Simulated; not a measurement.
# FH4NOSn: a spread of methods and bases

Aim: run FH4NOSn under a spread of inputs, and see what each costs and gives.

Program: an electronic-structure code, Gaussian basis. Level of theory: the settings change from run to run. These are calculated values, not measurements.

## Step 1: The molecule

The geometry comes from an earlier relaxation with PBE0-D4 in a triple-zeta def2 set; it is a stationary point, not always the lowest conformer. Sn takes a core potential in def2 sets; no spin-orbit term is included.

8 atoms, charge 0, spin multiplicity 1.

Atoms are counted from 1 here; the program's logs count them from 0.

Bond lengths: N1–Sn2 1.992 Å, N1–H5 1.011 Å, N1–H6 1.011 Å, Sn2–O3 1.945 Å, Sn2–F4 1.930 Å, Sn2–H7 1.694 Å, O3–H8 0.961 Å. Angles: Sn2–N1–H5 115.5°, Sn2–N1–H6 113.7°, H5–N1–H6 109.0°, N1–Sn2–O3 105.0°, N1–Sn2–F4 112.5°, N1–Sn2–H7 114.5°, O3–Sn2–F4 102.4°, O3–Sn2–H7 115.6°, F4–Sn2–H7 106.4°, Sn2–O3–H8 112.0°.

## Step 2: wB97X/def2-TZVPD

This run has the search for lower states set to full.

File in.yaml:

```yaml
crystal:
  periodic: [false, false, false]
  atoms:
    - {symbol: N, position_ang: [-0.667236, 1.410874, 0.046466]}
    - {symbol: Sn, position_ang: [0.303887, -0.292733, 0.396712]}
    - {symbol: O, position_ang: [1.329978, -0.630605, -1.220954]}
    - {symbol: F, position_ang: [-0.878381, -1.817201, 0.462193]}
    - {symbol: H, position_ang: [-1.316262, 1.697403, 0.766445]}
    - {symbol: H, position_ang: [-1.137182, 1.435158, -0.848771]}
    - {symbol: H, position_ang: [1.187829, -0.311908, 1.841854]}
    - {symbol: H, position_ang: [1.269368, -1.548188, -1.499845]}
basis:
  gaussian: {orbitals: def2-TZVPD}
hamiltonian: {xc: {name: wB97X}}
scf: {lower_state_search: full}
output: {forces: true}
```

The run is started by

```bash
$ dft run in.yaml --threads 2 --pin off --events-out ev --progress --plain --max-ram 4352MiB
```

The log of the run:

```text
Functional definition: wB97X
  name "wB97X"
  cite "Chai & Head-Gordon, J. Chem. Phys. 128, 084106 (2008) doi:10.1063/1.2834918"
  cite "Becke, J. Chem. Phys. 107, 8554 (1997) doi:10.1063/1.475007"
  parameter omega = 0.3/bohr
  parameter cx = 0.157706
  parameter cx1 = 0.726479
  parameter cx2 = 1.04760
  parameter cx3 = -5.70635
  parameter cx4 = 13.2794
  parameter css1 = -4.33879
  parameter css2 = 18.2308
  parameter css3 = -31.7430
  parameter css4 = 17.2901
  parameter cos1 = 2.37031
  parameter cos2 = -11.3995
  parameter cos3 = 6.58405
  parameter cos4 = -3.78132
  # The coefficients of nought are those of the uniform gas.
  exchange = spin_sum(e_x_unif_sr(omega)*poly(b97_u_x, 1 - cx, cx1, cx2, cx3, cx4)) + cx*exact_x_sr(omega)
      + exact_x_lr(omega)
  correlation = spin_sum(e_c_pw_same_spin*poly(b97_u_same, 1, css1, css2, css3, css4))
      + integral(e_c_pw_opposite_spin*poly(b97_u_opposite, 1, cos1, cos2, cos3, cos4))
1213 factors; their error is unknown
401 factors; integrals over basis functions are off by at most 2.1e-5 eV
mean field evaluation 1: about -12144.3623 eV, gradient 7.9e1 eV
mean field evaluation 2: about -12140.2934 eV, gradient 9.5e1 eV
mean field evaluation 4: about -12154.6755 eV, gradient 3.6e0 eV
mean field evaluation 8: about -12154.6929 eV, gradient 8.0e-2 eV
mean field evaluation 16: about -12154.7364 eV, gradient 7.4e-5 eV
mean field -12154.73643490 eV, -446.6783252065 hartree, gradient 7.4e-5 eV, S^2 0.000000; 0 other end points of the search recorded, 0 dependent functions left out
the calculation of the forces begins
reference -12154.73638392 eV, -446.6783233329 hartree; 25, 25 occupied and 184, 184 virtual orbitals, 1213 factors
Total energy: -12154.73638392 eV, -446.6783233329 hartree
Atom 0 at    -0.667236     1.410874     0.046466 Å, force    -0.055112    -0.093438     0.008546 eV/Å
Atom 1 at     0.303887    -0.292733     0.396712 Å, force     0.087669     0.151954     0.103578 eV/Å
Atom 2 at     1.329978    -0.630605    -1.220954 Å, force    -0.008020    -0.080620    -0.018805 eV/Å
Atom 3 at    -0.878381    -1.817201     0.462193 Å, force    -0.068875    -0.073458     0.004049 eV/Å
Atom 4 at    -1.316262     1.697403     0.766445 Å, force     0.022255     0.027199    -0.036091 eV/Å
Atom 5 at    -1.137182     1.435158    -0.848771 Å, force     0.014653     0.033913     0.029753 eV/Å
Atom 6 at     1.187829    -0.311908     1.841854 Å, force    -0.031219    -0.003868    -0.049118 eV/Å
Atom 7 at     1.269368    -1.548188    -1.499845 Å, force     0.038649     0.038318    -0.041913 eV/Å
Dipole moment:    -0.049243     0.189375     0.206495 e Å
```

It took 11 s on 2 threads of Arm Neoverse V2, shared host; peak memory 0.67 GiB.

Largest force 0.204 eV/Å, dipole 1.37 D.

## Step 3: r2SCAN50/def2-mTZVPP

This run has D3(BJ) dispersion.

Edit in.yaml of step 2 so:

```diff
@@ -12,5 +12,3 @@
 basis:
-  gaussian: {orbitals: def2-TZVPD}
-hamiltonian: {xc: {name: wB97X}}
-scf: {lower_state_search: full}
-output: {forces: true}
+  gaussian: {orbitals: def2-mTZVPP}
+hamiltonian: {xc: {name: r2SCAN50}, dispersion: d3bj}
```

The command is unchanged.

The log of the run:

```text
Warning: the engine holds no damping parameters fitted to this dispersion correction and functional, so the run takes those fitted to r2scan50 beside the three-body term, which d3bj leaves out (hamiltonian.dispersion, under Limitations)
Functional definition: r2SCAN50
  name "r2SCAN50"
  cite "Bursch, Neugebauer, Ehlert & Grimme, J. Chem. Phys. 156, 134105 (2022) doi:10.1063/5.0086040"
  cite "Furness, Kaplan, Ning, Perdew & Sun, J. Phys. Chem. Lett. 11, 8208 (2020) doi:10.1021/acs.jpclett.0c02405"
  cite "Furness, Kaplan, Ning, Perdew & Sun, J. Phys. Chem. Lett. 11, 9248 (2020) doi:10.1021/acs.jpclett.0c03077"
  parent r2scan
  parameter a = 0.5
  parameter k0 = 0.174
  parameter k1 = 0.065
  parameter a1 = 4.9479
  exchange = (1 - a)*r2scan_x(k0 = k0, k1 = k1, a1 = a1) + a*exact_x
  correlation = r2scan_c
1271 factors; their error is unknown
mean field evaluation 1: about -12142.0645 eV, gradient 7.0e1 eV
mean field evaluation 2: about -12138.2606 eV, gradient 8.4e1 eV
mean field evaluation 4: about -12150.2081 eV, gradient 3.2e0 eV
mean field evaluation 8: about -12150.2262 eV, gradient 2.9e-2 eV
mean field evaluation 16: about -12150.4074 eV, gradient 4.5e-5 eV
mean field -12150.40738502 eV, -446.5192355575 hartree, gradient 2.4e-5 eV, S^2 0.000000; 0 other end points of the search recorded, 0 dependent functions left out
reference -12150.40739269 eV, -446.5192358394 hartree; 25, 25 occupied and 103, 103 virtual orbitals, 1271 factors
Total energy: -12150.45456109 eV, -446.5209692460 hartree
```

Wall time 3.4 s (2 threads of Arm Neoverse V2, shared host).

## Step 4: BHLYP/def2-SVPD

This run has D3(BJ) with three-body dispersion.

Edit in.yaml of step 3 so:

```diff
@@ -12,3 +12,4 @@
 basis:
-  gaussian: {orbitals: def2-mTZVPP}
-hamiltonian: {xc: {name: r2SCAN50}, dispersion: d3bj}
+  gaussian: {orbitals: def2-SVPD}
+hamiltonian: {xc: {name: BHLYP}, dispersion: d3bjatm}
+output: {forces: true}
```

Launched as before.

The log of the run:

```text
Functional definition: BHLYP
  name "BHLYP"
  cite "Becke, J. Chem. Phys. 98, 1372 (1993) doi:10.1063/1.464304"
  cite "Becke, Phys. Rev. A 38, 3098 (1988) doi:10.1103/PhysRevA.38.3098"
  cite "Lee, Yang & Parr, Phys. Rev. B 37, 785 (1988) doi:10.1103/PhysRevB.37.785"
  parameter a = 0.5
  exchange = (1 - a)*b88_x + a*exact_x
  correlation = lyp_c
1378 factors; integrals over basis functions are off by at most 1.2e-3 eV
mean field evaluation 1: about -12132.9984 eV, gradient 7.1e1 eV
mean field evaluation 2: about -12125.9904 eV, gradient 9.3e1 eV
mean field evaluation 4: about -12142.1519 eV, gradient 4.3e0 eV
mean field evaluation 8: about -12142.3299 eV, gradient 2.5e-1 eV
mean field evaluation 16: about -12142.3300 eV, gradient 4.4e-5 eV
mean field -12142.33002509 eV, -446.2223980551 hartree, gradient 4.4e-5 eV, S^2 0.000000; 0 other end points of the search recorded, 0 dependent functions left out
the calculation of the forces begins
reference -12142.33021099 eV, -446.2224048868 hartree; 25, 25 occupied and 105, 105 virtual orbitals, 1378 factors
Total energy: -12142.53128190 eV, -446.2297941065 hartree
Atom 0 at    -0.667236     1.410874     0.046466 Å, force    -0.389078     0.099302    -0.033198 eV/Å
Atom 1 at     0.303887    -0.292733     0.396712 Å, force     0.282045     0.321704     0.519528 eV/Å
Atom 2 at     1.329978    -0.630605    -1.220954 Å, force     0.110781    -0.551031    -0.371530 eV/Å
Atom 3 at    -0.878381    -1.817201     0.462193 Å, force    -0.245602    -0.326682    -0.001955 eV/Å
Atom 4 at    -1.316262     1.697403     0.766445 Å, force     0.103631     0.042481    -0.125727 eV/Å
Atom 5 at    -1.137182     1.435158    -0.848771 Å, force     0.077664     0.074720     0.113761 eV/Å
Atom 6 at     1.187829    -0.311908     1.841854 Å, force    -0.049601    -0.019205    -0.076980 eV/Å
Atom 7 at     1.269368    -1.548188    -1.499845 Å, force     0.110160     0.358710    -0.023899 eV/Å
Dipole moment:    -0.041150     0.210615     0.230269 e Å
```

Run time: 3.2 s. Hardware: 2 threads of Arm Neoverse V2, shared host.

Largest force 0.674 eV/Å, dipole 1.51 D.

## Step 5: r2SCAN0/def2-SVP

Set apart from the defaults: atoms shaken by 0.08 Å, D3(BJ) with three-body dispersion.

File in.yaml:

```yaml
crystal:
  periodic: [false, false, false]
  atoms:
    - {symbol: N, position_ang: [-0.633783, 1.317108, 0.005702]}
    - {symbol: Sn, position_ang: [0.277211, -0.254325, 0.362087]}
    - {symbol: O, position_ang: [1.292299, -0.579046, -1.175612]}
    - {symbol: F, position_ang: [-0.860076, -1.789165, 0.321859]}
    - {symbol: H, position_ang: [-1.254685, 1.804073, 0.659645]}
    - {symbol: H, position_ang: [-1.129324, 1.470365, -0.804539]}
    - {symbol: H, position_ang: [1.155987, -0.259263, 1.772587]}
    - {symbol: H, position_ang: [1.417125, -1.397285, -1.555030]}
basis:
  gaussian: {orbitals: def2-SVP}
hamiltonian: {xc: {name: r2SCAN0}, dispersion: d3bjatm}
output: {forces: true}
```

The command is unchanged.

The log of the run:

```text
Functional definition: r2SCAN0
  name "r2SCAN0"
  cite "Bursch, Neugebauer, Ehlert & Grimme, J. Chem. Phys. 156, 134105 (2022) doi:10.1063/5.0086040"
  cite "Furness, Kaplan, Ning, Perdew & Sun, J. Phys. Chem. Lett. 11, 8208 (2020) doi:10.1021/acs.jpclett.0c02405"
  cite "Furness, Kaplan, Ning, Perdew & Sun, J. Phys. Chem. Lett. 11, 9248 (2020) doi:10.1021/acs.jpclett.0c03077"
  parent r2scan
  parameter a = 0.25
  parameter k0 = 0.174
  parameter k1 = 0.065
  parameter a1 = 4.9479
  exchange = (1 - a)*r2scan_x(k0 = k0, k1 = k1, a1 = a1) + a*exact_x
  correlation = r2scan_c
945 factors; integrals over basis functions are off by at most 1.4e-3 eV
mean field evaluation 1: about -12133.2430 eV, gradient 7.4e1 eV
mean field evaluation 2: about -12122.9053 eV, gradient 1.0e2 eV
mean field evaluation 4: about -12142.9842 eV, gradient 4.9e0 eV
mean field evaluation 8: about -12143.1834 eV, gradient 2.0e-1 eV
mean field evaluation 16: about -12143.1835 eV, gradient 2.3e-5 eV
mean field -12143.18348039 eV, -446.2537619590 hartree, gradient 2.3e-5 eV, S^2 0.000000; 0 other end points of the search recorded, 0 dependent functions left out
the calculation of the forces begins
reference -12143.18348989 eV, -446.2537623081 hartree; 25, 25 occupied and 63, 63 virtual orbitals, 945 factors
Total energy: -12143.22558267 eV, -446.2553091892 hartree
Atom 0 at    -0.633783     1.317108     0.005702 Å, force    -2.043701     3.961272     1.811873 eV/Å
Atom 1 at     0.277211    -0.254325     0.362087 Å, force     1.105060    -2.571030     2.001770 eV/Å
Atom 2 at     1.292299    -0.579046    -1.175612 Å, force     1.026491     2.503549    -0.823923 eV/Å
Atom 3 at    -0.860076    -1.789165     0.321859 Å, force    -0.556009    -0.658890     0.148865 eV/Å
Atom 4 at    -1.254685     1.804073     0.659645 Å, force     0.840656    -0.435244     0.361029 eV/Å
Atom 5 at    -1.129324     1.470365    -0.804539 Å, force    -0.842256    -0.031137    -2.909936 eV/Å
Atom 6 at     1.155987    -0.259263     1.772587 Å, force     0.175571    -0.048025     0.470084 eV/Å
Atom 7 at     1.417125    -1.397285    -1.555030 Å, force     0.294187    -2.720494    -1.059761 eV/Å
Dipole moment:    -0.064422     0.325908     0.185190 e Å
```

Wall time 3 s (2 threads of Arm Neoverse V2, shared host).

Largest force 4.812 eV/Å, dipole 1.83 D.

## Step 6: PBE/def2-SVPD

File in.yaml:

```yaml
crystal:
  periodic: [false, false, false]
  atoms:
    - {symbol: N, position_ang: [-0.667236, 1.410874, 0.046466]}
    - {symbol: Sn, position_ang: [0.303887, -0.292733, 0.396712]}
    - {symbol: O, position_ang: [1.329978, -0.630605, -1.220954]}
    - {symbol: F, position_ang: [-0.878381, -1.817201, 0.462193]}
    - {symbol: H, position_ang: [-1.316262, 1.697403, 0.766445]}
    - {symbol: H, position_ang: [-1.137182, 1.435158, -0.848771]}
    - {symbol: H, position_ang: [1.187829, -0.311908, 1.841854]}
    - {symbol: H, position_ang: [1.269368, -1.548188, -1.499845]}
basis:
  gaussian: {orbitals: def2-SVPD}
hamiltonian: {xc: {name: PBE}}
output: {forces: true}
```

Launched as before.

The log of the run:

```text
Functional definition: PBE
  name "PBE"
  cite "Perdew, Burke & Ernzerhof, Phys. Rev. Lett. 77, 3865 (1996) doi:10.1103/PhysRevLett.77.3865"
  parent pbe
  parameter kappa = 0.804
  parameter beta = 0.06672455060314922
  exchange = pbe_x(kappa = kappa, mu = beta*pi^2/3)
  correlation = pbe_c(beta = beta)
1154 factors; their error is unknown
mean field evaluation 1: about -12124.0758 eV, gradient 9.4e1 eV
mean field evaluation 2: about -12019.5296 eV, gradient 2.2e2 eV
mean field evaluation 4: about -12138.7918 eV, gradient 3.4e1 eV
mean field evaluation 8: about -12140.7297 eV, gradient 2.5e-1 eV
mean field evaluation 16: about -12140.6949 eV, gradient 9.9e-4 eV
mean field -12140.69489510 eV, -446.1623081364 hartree, gradient 3.1e-5 eV, S^2 0.000000; 0 other end points of the search recorded, 0 dependent functions left out
the calculation of the forces begins
reference -12140.69494374 eV, -446.1623099240 hartree; 25, 25 occupied and 105, 105 virtual orbitals, 1154 factors
Total energy: -12140.69494374 eV, -446.1623099240 hartree
Atom 0 at    -0.667236     1.410874     0.046466 Å, force     0.189322     0.534742    -0.048852 eV/Å
Atom 1 at     0.303887    -0.292733     0.396712 Å, force     0.420172     0.534315     0.934135 eV/Å
Atom 2 at     1.329978    -0.630605    -1.220954 Å, force     0.706351     0.416629    -0.864358 eV/Å
Atom 3 at    -0.878381    -1.817201     0.462193 Å, force    -0.843005    -1.113966     0.056317 eV/Å
Atom 4 at    -1.316262     1.697403     0.766445 Å, force    -0.356506     0.206339     0.411574 eV/Å
Atom 5 at    -1.137182     1.435158    -0.848771 Å, force    -0.260746     0.043056    -0.524653 eV/Å
Atom 6 at     1.187829    -0.311908     1.841854 Å, force     0.162093     0.013729     0.260302 eV/Å
Atom 7 at     1.269368    -1.548188    -1.499845 Å, force    -0.017683    -0.634844    -0.224464 eV/Å
Dipole moment:    -0.045246     0.217581     0.187445 e Å
```

Wall time 2 s (2 threads of Arm Neoverse V2, shared host).

Largest force 1.398 eV/Å, dipole 1.40 D.

(Continued in part 2 of 2.)
